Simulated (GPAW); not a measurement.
# LuRh3C in GPAW: convergence with k mesh

LuRh3C:

```
CELL_PARAMETERS angstrom
4.11553 0.00000 0.00000
0.00000 4.11553 0.00000
0.00000 0.00000 4.11553
ATOMIC_POSITIONS crystal
Lu 0.00000 0.00000 0.00000
Rh 0.50000 0.00000 0.50000
Rh 0.50000 0.50000 0.00000
Rh 0.00000 0.50000 0.50000
C 0.50000 0.50000 0.50000
```

The cell comes from a database or a generator and needn't be the stable form of this composition.

| Item | Value |
| --- | --- |
| Program | GPAW 26.7.0 |
| Task | convergence study |
| Functional | r2SCAN |
| Potentials or basis | GPAW PAW data sets (gpaw-data 1.2.1) |
| Cutoff | 800 eV |
| Basis | pw |
| k mesh | 2 × 2 × 2 |
| Occupations | fermi-dirac, width 0.05 eV |
| Spin | no spin polarisation |

These are the settings of the first run; the series varies k mesh, with any setting tied to it.

Hardware: 1 thread of Arm Neoverse V2, with other jobs on the host.

Question: The values tried are 2 × 2 × 2, 3 × 3 × 3, 4 × 4 × 4, 5 × 5 × 5, 6 × 6 × 6, 7 × 7 × 7, loosest first. From which on does the energy stay within 1 meV/atom of the tightest run that finished?

Answer: From 5 × 5 × 5 on.

| k mesh | energy less the tightest run, at zero smearing (meV/atom) | pressure (GPa) | SCF cycles | CPU time (s) | peak memory (GiB) |
| --- | --- | --- | --- | --- | --- |
| 2 × 2 × 2 | 223.80 | 5.60 | 15 | 63 | 1.1 |
| 3 × 3 × 3 | 6.04 | 3.22 | 13 | 58 | 1.1 |
| 4 × 4 × 4 | 11.78 | 2.82 | 14 | 130 | 1.1 |
| 5 × 5 × 5 | 0.65 | 2.84 | 13 | 130 | 1.1 |
| 6 × 6 × 6 | 0.99 | 2.78 | 13 | 240 | 1.2 |
| 7 × 7 × 7 | 0.00 | 2.75 | 13 | 250 | 1.2 |

Against the tightest run, the pressure stays within 0.1 GPa from 4 × 4 × 4 on. Meshes of other sizes hit other points, so gaps and Fermi surfaces needn't settle smoothly. The tightest run that finished is the yardstick and may itself not be fully converged.

Caveat, for the tightest run too: one-centre terms of the f shell are cut off; the PAW data sets were made with another functional, which shifts forces and pressure a little. Spin-orbit coupling is left out, which matters for the levels of Lu.
